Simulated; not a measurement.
# SbPbBrO2: guest atoms put in, part 3 of 3

The task, for SbPbBrO2: relax the crystal, put Li on empty sites and find the uptake energy and the swelling and test it as a host for Zn.

DFT r2SCAN, scalar-relativistic, plane waves, PAW.

### 5 Probe: one point at the start

The input, input.yaml:

```yaml
crystal:
  lattice:
    - [3.004033445, -6.7832831105, 0.0]
    - [3.004033445, 6.7832831105, 0.0]
    - [0.0, 0.0, 5.8076277412]
  atoms:
    - { symbol: Sb, position: [0.9248282837, 0.0751717163, 0.75] }
    - { symbol: Sb, position: [0.0751717163, 0.9248282837, 0.25] }
    - { symbol: Pb, position: [0.6111514496, 0.3888485504, 0.75] }
    - { symbol: Pb, position: [0.3888485504, 0.6111514496, 0.25] }
    - { symbol: Br, position: [0.2562115555, 0.7437884445, 0.75] }
    - { symbol: Br, position: [0.7437884445, 0.2562115555, 0.25] }
    - { symbol: O, position: [0.2242615329, 0.2242615329, 0.5] }
    - { symbol: O, position: [0.7757384671, 0.7757384671, 0.5] }
    - { symbol: O, position: [0.7757384671, 0.7757384671, 0.0] }
    - { symbol: O, position: [0.2242615329, 0.2242615329, 0.0] }
    - { symbol: Li, position: [0.3888888889, 0.5555555556, 0.7361111111] }
basis:
  ecutwfc: 500
kpoints:
  mp_grid: { grid: [4, 4, 4] }
hamiltonian:
  xc: r2scan
scf:
  occupations: { method: gaussian, width: 0.1 }
output:
  forces: true
  stress: true
  eigenvalues: true
```

Command:

```bash
> dft run input.yaml --threads 2 --pin off --max-ram 5120MiB --backend cpu --events-out ev --progress --plain --runs-dir out
```

Output (excerpt; [...] marks lines left out):

```text
Warning: RAYON_NUM_THREADS=2 ignored (pool sized by the plan → 2); use --threads N
[...]
Pseudopotentials: kind: paw
Pseudopotential: Sb, paw, valence charge 15, recommended cutoff 500 eV (meta_gga), Sb.paw
Pseudopotential: Pb, paw, valence charge 14, recommended cutoff 500 eV (meta_gga), Pb.paw
Pseudopotential: Br, paw, valence charge 7, recommended cutoff 500 eV (meta_gga), Br.paw
[...]
  atom   5  Br     0.06851921     1.00383898     0.04597212
  atom   6  Br     0.00839976     0.02338230    -0.00556827
  atom   7  O     -0.11732093     0.32027860     0.40061251
  atom   8  O      0.29364797     0.24107512     0.29968356
[...]
--- Stress (GPa, compression-positive) ---
       -7.117889      -0.142927      -0.033194
       -0.142928      -3.100622      -0.095617
       -0.033195      -0.095618      -6.228376
  P = ⅓ Tr σ = -5.4823 GPa (-54.823 kbar)
--- Band table (eV; the first three rows and the last of 36) ---
[...]
```

It took 63 s on 2 threads of Arm Neoverse V2, shared host; peak memory 1.3 GiB.

### 6 Case: 1 Li put on empty site 2 in one host cell

The empty site lies 2.07 Å from the nearest host atom; the cell of 1 host cell is widened for the start only if the site is tight.

The cell holds 2 Sb, 2 Pb, 2 Br, 4 O, 1 Li: a = 7.421 Å, b = 7.421 Å, c = 5.809 Å, α = 90.00°, β = 90.00°, γ = 132.23°.

### 7 Probe: one point at the start

Changes to input.yaml since step 5:

```diff
@@ -2,5 +2,5 @@
   lattice:
-    - [3.004033445, -6.7832831105, 0.0]
-    - [3.004033445, 6.7832831105, 0.0]
-    - [0.0, 0.0, 5.8076277412]
+    - [3.0047655718, -6.7849362956, 0.0]
+    - [3.0047655718, 6.7849362956, 0.0]
+    - [0.0, 0.0, 5.8090431448]
   atoms:
@@ -16,3 +16,3 @@
     - { symbol: O, position: [0.2242615329, 0.2242615329, 0.0] }
-    - { symbol: Li, position: [0.3888888889, 0.5555555556, 0.7361111111] }
+    - { symbol: Li, position: [0.0, 0.4166666667, 0.5416666667] }
 basis:
```

Command:

```bash
> dft run input.yaml --threads 2 --pin off --max-ram 5120MiB --backend cpu --events-out ev --progress --plain --runs-dir out
```

Output (excerpt; [...] marks lines left out):

```text
[...]
SCF converged after 10 iterations
Free energy (F): -44906.297923 eV
[...]
E sigma→0 (E₀):  -44906.292789 eV
Entropy (-TS):   -0.010267 eV (-0.933 meV/atom)
Fermi energy:    8.445875 eV
[...]
--- Forces (eV/Å), atoms counted from 1 ---
  atom   1  Sb    -0.64882455    -3.13796210     0.67903864
  atom   2  Sb    -0.03832204     1.99344136    -0.04052256
  atom   3  Pb    -0.12175404     1.65461370     0.16987313
[...]
  atom   5  Br     0.82025039     0.25054343     0.58078041
  atom   6  Br    -0.52069665     0.20539146    -0.68558433
  atom   7  O     -0.52091031     0.13878894    -0.01410691
  atom   8  O      0.61726745     0.11208719     0.02298584
[...]
--- Stress (GPa, compression-positive) ---
       -5.940357       0.122962      -0.121035
        0.122947      -5.242363       0.000337
       -0.121044       0.000350      -6.264955
  P = ⅓ Tr σ = -5.8159 GPa (-58.159 kbar)
--- Band table (eV; the first three rows and the last of 36) ---
[...]
```

It took 65 s on 2 threads of Arm Neoverse V2, shared host; peak memory 1.3 GiB.

### 8 Next: 1 Zn put on empty site 1 in one host cell

The empty site lies 1.91 Å from the nearest host atom; the cell of 1 host cell is widened for the start only if the site is tight.

The cell holds 2 Sb, 2 Pb, 2 Br, 4 O, 1 Zn: a = 7.419 Å, b = 7.419 Å, c = 5.808 Å, α = 90.00°, β = 90.00°, γ = 132.23°.

### 9 Quick check of gap, pressure and forces

Changes to input.yaml since step 7:

```diff
@@ -2,5 +2,5 @@
   lattice:
-    - [3.0047655718, -6.7849362956, 0.0]
-    - [3.0047655718, 6.7849362956, 0.0]
-    - [0.0, 0.0, 5.8090431448]
+    - [3.004033445, -6.7832831105, 0.0]
+    - [3.004033445, 6.7832831105, 0.0]
+    - [0.0, 0.0, 5.8076277412]
   atoms:
@@ -16,3 +16,3 @@
     - { symbol: O, position: [0.2242615329, 0.2242615329, 0.0] }
-    - { symbol: Li, position: [0.0, 0.4166666667, 0.5416666667] }
+    - { symbol: Zn, position: [0.3888888889, 0.5555555556, 0.7361111111] }
 basis:
```

Command:

```bash
> dft run input.yaml --threads 2 --pin off --max-ram 5120MiB --backend cpu --events-out ev --progress --plain --runs-dir out
```

Output (excerpt; [...] marks lines left out):

```text
Warning: RAYON_NUM_THREADS=2 ignored (pool sized by the plan → 2); use --threads N
[...]
Pseudopotentials: kind: paw
Pseudopotential: Sb, paw, valence charge 15, recommended cutoff 500 eV (meta_gga), Sb.paw
Pseudopotential: Pb, paw, valence charge 14, recommended cutoff 500 eV (meta_gga), Pb.paw
Pseudopotential: Br, paw, valence charge 7, recommended cutoff 500 eV (meta_gga), Br.paw
[...]
  atom   5  Br     0.19375460     3.37399132     0.10002863
  atom   6  Br    -0.01276275    -0.06332942     0.01128772
  atom   7  O     -0.94577120    -0.17246449    -0.30611768
  atom   8  O      0.94202586    -0.13922959    -0.23932200
[...]
--- Stress (GPa, compression-positive) ---
       -3.115361       0.314859      -0.016991
        0.314859       1.343592       0.066368
       -0.016991       0.066368      -3.824067
  P = ⅓ Tr σ = -1.8653 GPa (-18.653 kbar)
--- Band table (eV; the first three rows and the last of 36) ---
[...]
```

Run time: 68 s. Hardware: 2 threads of Arm Neoverse V2, shared host; peak memory 1.3 GiB.

### 10 Next: 1 Zn put on empty site 2 in one host cell

The empty site lies 2.07 Å from the nearest host atom; the cell of 1 host cell is widened for the start only if the site is tight.

The cell holds 2 Sb, 2 Pb, 2 Br, 4 O, 1 Zn: a = 7.421 Å, b = 7.421 Å, c = 5.809 Å, α = 90.00°, β = 90.00°, γ = 132.23°.

### 11 A first look at the start

Changes to input.yaml since step 9:

```diff
@@ -2,5 +2,5 @@
   lattice:
-    - [3.004033445, -6.7832831105, 0.0]
-    - [3.004033445, 6.7832831105, 0.0]
-    - [0.0, 0.0, 5.8076277412]
+    - [3.0047655718, -6.7849362956, 0.0]
+    - [3.0047655718, 6.7849362956, 0.0]
+    - [0.0, 0.0, 5.8090431448]
   atoms:
@@ -16,3 +16,3 @@
     - { symbol: O, position: [0.2242615329, 0.2242615329, 0.0] }
-    - { symbol: Zn, position: [0.3888888889, 0.5555555556, 0.7361111111] }
+    - { symbol: Zn, position: [0.0, 0.4166666667, 0.5416666667] }
 basis:
```

Command:

```bash
> dft run input.yaml --threads 2 --pin off --max-ram 5120MiB --backend cpu --events-out ev --progress --plain --runs-dir out
```

Output:

```text
Warning: RAYON_NUM_THREADS=2 ignored (pool sized by the plan → 2); use --threads N
Engine: dft, aarch64-unknown-linux-gnu
Pseudopotentials: kind: paw
Pseudopotential: Sb, paw, valence charge 15, recommended cutoff 500 eV (meta_gga), Sb.paw
Pseudopotential: Pb, paw, valence charge 14, recommended cutoff 500 eV (meta_gga), Pb.paw
Pseudopotential: Br, paw, valence charge 7, recommended cutoff 500 eV (meta_gga), Br.paw
Pseudopotential: O, paw, valence charge 6, recommended cutoff 500 eV (meta_gga), O.paw
Pseudopotential: Zn, paw, valence charge 12, recommended cutoff 500 eV (meta_gga), Zn.paw
Functional definition: r2SCAN
  parameter k0 = 0.174
  parameter k1 = 0.065
  parameter a1 = 4.9479
  exchange = r2scan_x(k0 = k0, k1 = k1, a1 = a1)
  correlation = r2scan_c
Crystal: 11 atoms, lattice volume = 236.860 Å³
Basis set: ecut = 500 eV, 6011 PW (Γ), exchange–correlation on 240×240×180 points (64 copies of the dense FFT grid, shifted against one another)
Bands: 65, of which v1, the nominal top of the filled ones, is band 54 counted from 1 (53 counted from 0)
Symmetry: 1 space group operations
Space group: P1 (ITA 1), of the structure as read, at distance tolerance 6.2e-5 Å
k-points: 36 of 64 (time reversal used)
Non-local potential: Sb, projectors of the file, l = 0: 2, l = 1: 2, l = 2: 2, l = 3: 2
Non-local potential: Pb, projectors of the file, l = 0: 2, l = 1: 2, l = 2: 2, l = 3: 2
Non-local potential: Br, projectors of the file, l = 0: 2, l = 1: 2, l = 2: 2
Non-local potential: O, projectors of the file, l = 0: 2, l = 1: 2, l = 2: 1
Non-local potential: Zn, projectors of the file, l = 0: 2, l = 1: 2, l = 2: 3, l = 3: 1
PAW form: soft (Blöchl's): semilocal exchange-correlation on the pseudo side does not see the compensation charge
PAW frozen core: Sb, regenerated for the run's functional (the file was generated under x = pbe(κ = 0.804, μ = 0.2195149727645171), c = pbe(β = 0.06672455060314922))
PAW frozen core: Pb, regenerated for the run's functional (the file was generated under x = pbe(κ = 0.804, μ = 0.2195149727645171), c = pbe(β = 0.06672455060314922))
PAW frozen core: Br, regenerated for the run's functional (the file was generated under x = pbe(κ = 0.804, μ = 0.2195149727645171), c = pbe(β = 0.06672455060314922))
PAW frozen core: O, regenerated for the run's functional (the file was generated under x = pbe(κ = 0.804, μ = 0.2195149727645171), c = pbe(β = 0.06672455060314922))
PAW frozen core: Zn, regenerated for the run's functional (the file was generated under x = pbe(κ = 0.804, μ = 0.2195149727645171), c = pbe(β = 0.06672455060314922))
PAW one-centre angular grid: Sb, 590 points (default); XC on 160 Gauss nodes
PAW one-centre angular grid: Pb, 590 points (default); XC on 160 Gauss nodes
PAW one-centre angular grid: Br, 302 points (default); XC on 160 Gauss nodes
PAW one-centre angular grid: O, 302 points (default); XC on 160 Gauss nodes
PAW one-centre angular grid: Zn, 590 points (default); XC on 261 of its mesh's 2673 points in the sphere
Initial density: superposition of atomic densities (neutral atoms: chi_scale 0, normalization atom), corrected by the library's trained network
Initial wavefunctions: pseudopotential atomic-orbital guess
Functional: x = r2scan, c = r2scan; τ floored in thin density (d = 2e-4 eV/Å³)
SCF iter   1: F=—  HF=-48023.736757 eV  |F-HF|=—  |Δ(HF+E_count)|=         —  Δρ=9.26e-3  dr2=1.83e-1  dr2_τ=1.32e-1  ethr=1.77e-3  ⟨swp⟩=8.1  Hψ=10330  notcnv=0  defer=1
preconditioner: auto → LDOS  [metal: Δε(μ)=0.019 eV  Ē_g=13.117 eV  σ=0.100 eV  W_gap=0.11  n_scr=54 (ndim 8)  ℏωp=22.6 eV  f_vac=0.017  D(μ)=5.22/eV (n_scr^D=26)  β→1.0]
SCF iter   2: F=—  HF=-48023.882616 eV  |F-HF|=—  |Δ(HF+E_count)|=   1.46e-1  Δρ=9.19e-3  dr2=1.21e-1  dr2_τ=1.83e-3  ethr=1.69e-4  ⟨swp⟩=2.0  Hψ=4891  notcnv=0  defer=149
SCF iter   3: F=—  HF=-48023.847631 eV  |F-HF|=—  |Δ(HF+E_count)|=   3.50e-2  Δρ=5.21e-3  dr2=4.76e-2  dr2_τ=2.57e-4  ethr=1.12e-4  ⟨swp⟩=2.2  Hψ=4273  notcnv=0  defer=149
SCF iter   4: F=—  HF=-48023.828057 eV  |F-HF|=—  |Δ(HF+E_count)|=   1.96e-2  Δρ=1.63e-3  dr2=7.25e-3  dr2_τ=6.92e-5  ethr=4.41e-5  ⟨swp⟩=2.0  Hψ=3447  notcnv=0  defer=149
SCF iter   5: F=—  HF=-48023.825916 eV  |F-HF|=—  |Δ(HF+E_count)|=   2.14e-3  Δρ=5.59e-4  dr2=1.33e-3  dr2_τ=1.07e-5  ethr=6.72e-6  ⟨swp⟩=2.0  Hψ=4102  notcnv=0  defer=149
SCF iter   6: F=—  HF=-48023.825669 eV  |F-HF|=—  |Δ(HF+E_count)|=   2.46e-4  Δρ=2.51e-4  dr2=3.72e-4  dr2_τ=5.98e-6  ethr=1.23e-6  ⟨swp⟩=2.1  Hψ=3266  notcnv=0  defer=149
SCF iter   7: F=—  HF=-48023.825619 eV  |F-HF|=—  |Δ(HF+E_count)|=   4.99e-5  Δρ=1.30e-4  dr2=7.91e-5  dr2_τ=8.57e-7  ethr=3.44e-7  ⟨swp⟩=2.0  Hψ=3175  notcnv=0  defer=149
SCF iter   8: F=—  HF=-48023.825484 eV  |F-HF|=—  |Δ(HF+E_count)|=   1.36e-4  Δρ=4.71e-5  dr2=9.34e-6  dr2_τ=2.00e-7  ethr=7.32e-8  ⟨swp⟩=2.0  Hψ=3299  notcnv=0  defer=149
SCF iter   9: F=—  HF=-48023.825483 eV  |F-HF|=—  |Δ(HF+E_count)|=   1.13e-6  Δρ=2.12e-5  dr2=1.71e-6  dr2_τ=5.86e-8  ethr=8.65e-9  ⟨swp⟩=2.0  Hψ=4143  notcnv=0  defer=149
SCF iter  10: F=—  HF=-48023.825482 eV  |F-HF|=—  |Δ(HF+E_count)|=   1.74e-7  Δρ=7.52e-6  dr2=2.33e-7  dr2_τ=5.62e-9  ethr=1.58e-9  ⟨swp⟩=2.0  Hψ=4142  notcnv=0  defer=149
SCF iter  11: F=-48023.825482 eV  HF=-48023.825482 eV  |F-HF|=2.11e-8  |Δ(HF+E_count)|=   2.86e-8  Δρ=2.66e-6  dr2=3.32e-8  dr2_τ=8.26e-10  ethr=9.26e-11  ⟨swp⟩=11.0  Hψ=10927  notcnv=0
SCF 1 converged in 11 iterations: F = -48023.825482 eV  dr2 = 3.32e-8
SCF converged after 11 iterations
Free energy (F): -48023.825482 eV
Harris-Foulkes:  -48023.825482 eV  (|F-HF|=2.11e-8)
Internal energy: -48023.798968 eV  (E = F + TS)
E sigma→0 (E₀):  -48023.812225 eV
Entropy (-TS):   -0.026514 eV (-2.410 meV/atom)
Fermi energy:    8.789663 eV
--- Per-component energies (eV) ---
  E_band       = -647.976507
  E_kinetic    = 2077.217101
  E_local      = -10424.088755  (includes V_loc(G=0)·N_el)
  E_nonlocal   = 2374.142653
  E_hartree    = 4353.710439
  E_xc         = -1588.086619
  E_vxc        = -1197.833523  (∫ρ·V_xc dr)
  E_paw        = -37090.803995  (= ΣΔE_a)
  E_vpaw       = -2261.585741  (= ΣTr[D̂ρ^β])
  E_aug_tail   = 0.003873  (compensation charges beyond the density's cutoff)
  E_vtau       = 76.754184  (kinetic-family band-sum trace: ∫τ·v_τ [+ j·A + Jᵃ·Aᵃ] dr)
  E_ewald      = -7728.209974
  E_core_change = 2.316309  (= ΣΔE_core)
  E_smearing   = -0.026514  (= −TS)
  E_closure    = 0.000000  (closes the sum)
  Σ components = -48023.825482   (vs F -48023.825482, Δ=0.00e0)
--- Forces (eV/Å), atoms counted from 1 ---
  atom   1  Sb    -0.68126951    -2.95308221     0.52694126
  atom   2  Sb    -0.15028361     2.25606083    -0.08679780
  atom   3  Pb    -0.24283832     1.79420141     0.34740732
  atom   4  Pb     0.56200321    -1.87081285    -0.61038245
  atom   5  Br     2.55093598     1.01648963     1.69894655
  atom   6  Br    -1.46539671     0.93264114    -2.12256496
  atom   7  O     -0.54801645    -0.55071237    -0.15338477
  atom   8  O      0.62014578     0.14193338    -0.23356852
  atom   9  O      0.33116673    -0.60773939     0.48938699
  atom  10  O     -0.50491118     0.28047185     0.02309704
  atom  11  Zn    -0.47149803    -0.43949523     0.12093197
  max |Σ_I F_I| component: 4.38e-5 eV/Å
--- Stress (GPa, compression-positive) ---
       -1.795296       0.721744       1.678759
        0.721743      -2.188886      -0.408548
        1.678759      -0.408549      -2.348563
  P = ⅓ Tr σ = -2.1109 GPa (-21.109 kbar)
--- Band table (eV; the first three rows and the last of 36) ---
  k-point 0: bands = ["-22.8172", "-22.8047", "-22.7868", "-22.7848", "-22.7676", "-22.7584", "-22.7478", "-22.7362", "-22.7266", "-22.7140", "-12.3801", "-11.5413", "-11.4786", "-10.9775", "-10.1344", "-10.1146", "-10.1066", "-10.0943", "-10.0896", "-10.0792", "-10.0702", "-10.0203", "-9.9370", "-9.8640", "-9.2064", "-8.8211", "-2.6156", "-1.6042", "-1.1761", "-1.0512", "-0.6409", "-0.5682", "-0.3579", "-0.3251", "-0.0567", "1.5106", "1.9681", "2.3641", "2.7003", "2.7836", "2.9860", "3.2349", "3.8572", "3.9378", "4.0700", "4.1073", "4.3723", "4.5700", "4.8263", "4.9574", "5.4641", "5.5354", "6.0406", "7.6849", "8.0537", "9.7166", "9.9106", "10.4760", "10.5810", "11.0477", "11.4026", "11.4897", "12.0027", "12.1234", "12.2287"]
  k-point 1: bands = ["-22.8137", "-22.8042", "-22.7906", "-22.7835", "-22.7703", "-22.7563", "-22.7460", "-22.7373", "-22.7282", "-22.7139", "-12.2678", "-11.6655", "-11.4188", "-11.0533", "-10.1322", "-10.1174", "-10.1084", "-10.0963", "-10.0922", "-10.0775", "-10.0709", "-10.0369", "-9.9313", "-9.8802", "-9.1524", "-8.8542", "-2.3696", "-1.5803", "-1.1572", "-1.0237", "-0.6549", "-0.5665", "-0.4386", "-0.3218", "-0.2061", "1.4887", "2.0467", "2.1156", "2.2805", "2.7242", "3.0464", "3.6597", "3.8954", "4.0667", "4.1190", "4.2401", "4.3159", "4.5929", "4.8701", "4.9557", "5.0888", "5.3939", "5.9534", "8.3401", "8.5757", "9.1541", "9.8460", "10.4978", "10.6309", "11.0677", "11.1888", "11.3491", "11.8220", "12.1562", "12.4215"]
  k-point 2: bands = ["-22.8084", "-22.8021", "-22.7992", "-22.7801", "-22.7731", "-22.7556", "-22.7430", "-22.7391", "-22.7300", "-22.7138", "-12.0179", "-11.9362", "-11.2801", "-11.1996", "-10.1315", "-10.1215", "-10.1152", "-10.0958", "-10.0926", "-10.0757", "-10.0642", "-10.0561", "-9.9160", "-9.9053", "-9.0801", "-8.9064", "-2.0418", "-1.5874", "-1.1133", "-1.0017", "-0.7904", "-0.5934", "-0.5410", "-0.3429", "-0.2173", "1.5022", "1.8274", "1.9485", "2.5470", "2.7911", "2.9887", "3.3538", "3.4471", "4.0635", "4.1884", "4.4280", "4.5089", "4.8129", "4.8732", "5.1760", "5.2507", "5.3969", "5.6022", "8.4373", "8.6856", "9.4731", "9.9334", "10.1942", "10.4674", "11.2151", "11.4100", "11.4333", "11.5402", "12.0486", "12.3176"]
  k-point 35: bands = ["-22.8084", "-22.8021", "-22.7992", "-22.7801", "-22.7731", "-22.7556", "-22.7430", "-22.7391", "-22.7300", "-22.7138", "-12.0159", "-11.9350", "-11.2797", "-11.1989", "-10.1228", "-10.1134", "-10.1091", "-10.1041", "-10.0926", "-10.0772", "-10.0678", "-10.0638", "-9.9141", "-9.9037", "-9.0907", "-8.9131", "-2.1697", "-1.7513", "-1.0095", "-0.8539", "-0.8162", "-0.6260", "-0.5457", "-0.2700", "-0.0657", "1.4246", "2.0255", "2.4219", "2.7094", "2.9164", "3.1437", "3.3448", "3.4784", "3.6550", "3.8140", "4.2609", "4.3098", "4.3737", "4.4438", "5.1782", "5.2544", "5.3158", "5.5725", "9.4023", "9.5679", "9.8400", "10.1159", "10.5319", "10.6610", "10.8118", "11.0172", "11.0761", "11.2250", "11.5663", "11.7366"]
```

Run time: 75 s. Hardware: 2 threads of Arm Neoverse V2, shared host.

The SCF converged, but the job hit its time limit in the analysis after it, so its record is incomplete and it isn't used below.

### 12 Outcome

What follows sums up all 3 parts. Changes of volume or cell count from the first structure of part 1.

| quantity | value |
| --- | --- |
| relaxed cell (conventional) | a = 5.695 Å, b = 12.861 Å, c = 5.505 Å, α = 90.00°, β = 90.00°, γ = 90.00° |
| space group (0.01 Å) | Cmcm (No. 63) |
| volume | 20.16 Å³/atom |
| formation energy (elements from runs with the same settings, not shown) | -1.35 eV/atom |
| 1 Li put on empty site 1 in one host cell | last run: coarse probe, converged |
| 1 Li put on empty site 2 in one host cell | last run: coarse probe, converged |
| 1 Zn put on empty site 1 in one host cell | last run: coarse probe, converged |
| 1 Zn put on empty site 2 in one host cell | last run: coarse probe, timeout |

What this shows: Relaxation lowered the volume by 2.7 %. No energy is quoted for cases whose relaxation was not finished. Cases that were not finished in the time allowed give no energy. Spin-orbit coupling is left out, which matters for the bands of Pb, Sb. An odd count of electrons in a cell without spin polarisation forces a partly filled band, so those cells are metals by count; spin or a larger cell could change that.
